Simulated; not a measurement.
**Am⁷⁵⁺ in [Ar] 3d1.5 4p0.5: an all-electron calculation**

The task here is to estimate one member of a computed series from the others.

Method: scalar-relativistic Kohn-Sham, LDA (Slater exchange, Perdew-Wang correlation), spin-polarised, spherical densities, point nucleus; open shells are filled with parallel spins first. Code: a radial shooting solver on a logarithmic mesh, Libxc functionals.

**The system**

```
element       : americium (Z = 95)
charge        : +75
electrons     : 20
configuration : [Ar] 3d1.5 4p0.5
```

Set-up of the first run:

Input:

```text
Z 95
configuration [Ar] 3d1.5 4p0.5
relativity scalar-relativistic
functional lda,pw
spin polarised
nucleus point
c 137.035999084
```

Among the steps run: Self-consistent calculation.

One of the session's tables, all rows but one given; the rest of the session is left out.

From the orbitals of this run (lengths in bohr):

| level | <r> | outermost maximum (interpolated) | 90 % within | nodes |
| --- | --- | --- | --- | --- |
| 1s up | 0.01299 | 0.00765 | 0.0242 | 0 |
| 1s down | 0.01299 | 0.00765 | 0.0241 | 0 |
| 2s up | 0.05422 | 0.0458 | 0.0847 | 1 |
| 2s down | 0.05421 | 0.0458 | 0.0847 | 1 |
| 2p up | 0.05090 | 0.0395 | 0.0832 | 0 |
| 2p down | 0.05088 | 0.0395 | 0.0832 | 0 |
| 3s up | 0.1341 | 0.126 | 0.196 | 2 |
| 3s down | 0.1342 | 0.126 | 0.196 | 2 |
| 3p up | 0.1367 | 0.128 | 0.203 | 1 |
| 3p down | ? | ? | ? | ? |
| 3d up | 0.1224 | 0.103 | 0.187 | 0 |
| 3d down | 0.1225 | 0.103 | 0.187 | 0 |
| 4p up | 0.2643 | 0.267 | 0.377 | 2 |
| 4p down | 0.2644 | 0.267 | 0.377 | 2 |

Q: Estimate the row for 3p down from the others.

**Answer.** <r>: 0.1368; outermost maximum (interpolated): 0.129; 90 % within: 0.203; nodes: 1. In the column «<r>» it lies between 3p up (0.1367) and 4p up (0.2643).

Limits of these values: This is not the tabulated ground configuration, so its levels and sizes aren't those of the ground state, and no measured value stands beside it.

Time and hardware: the run behind this needed 0.14 s on one thread (processor not recorded).
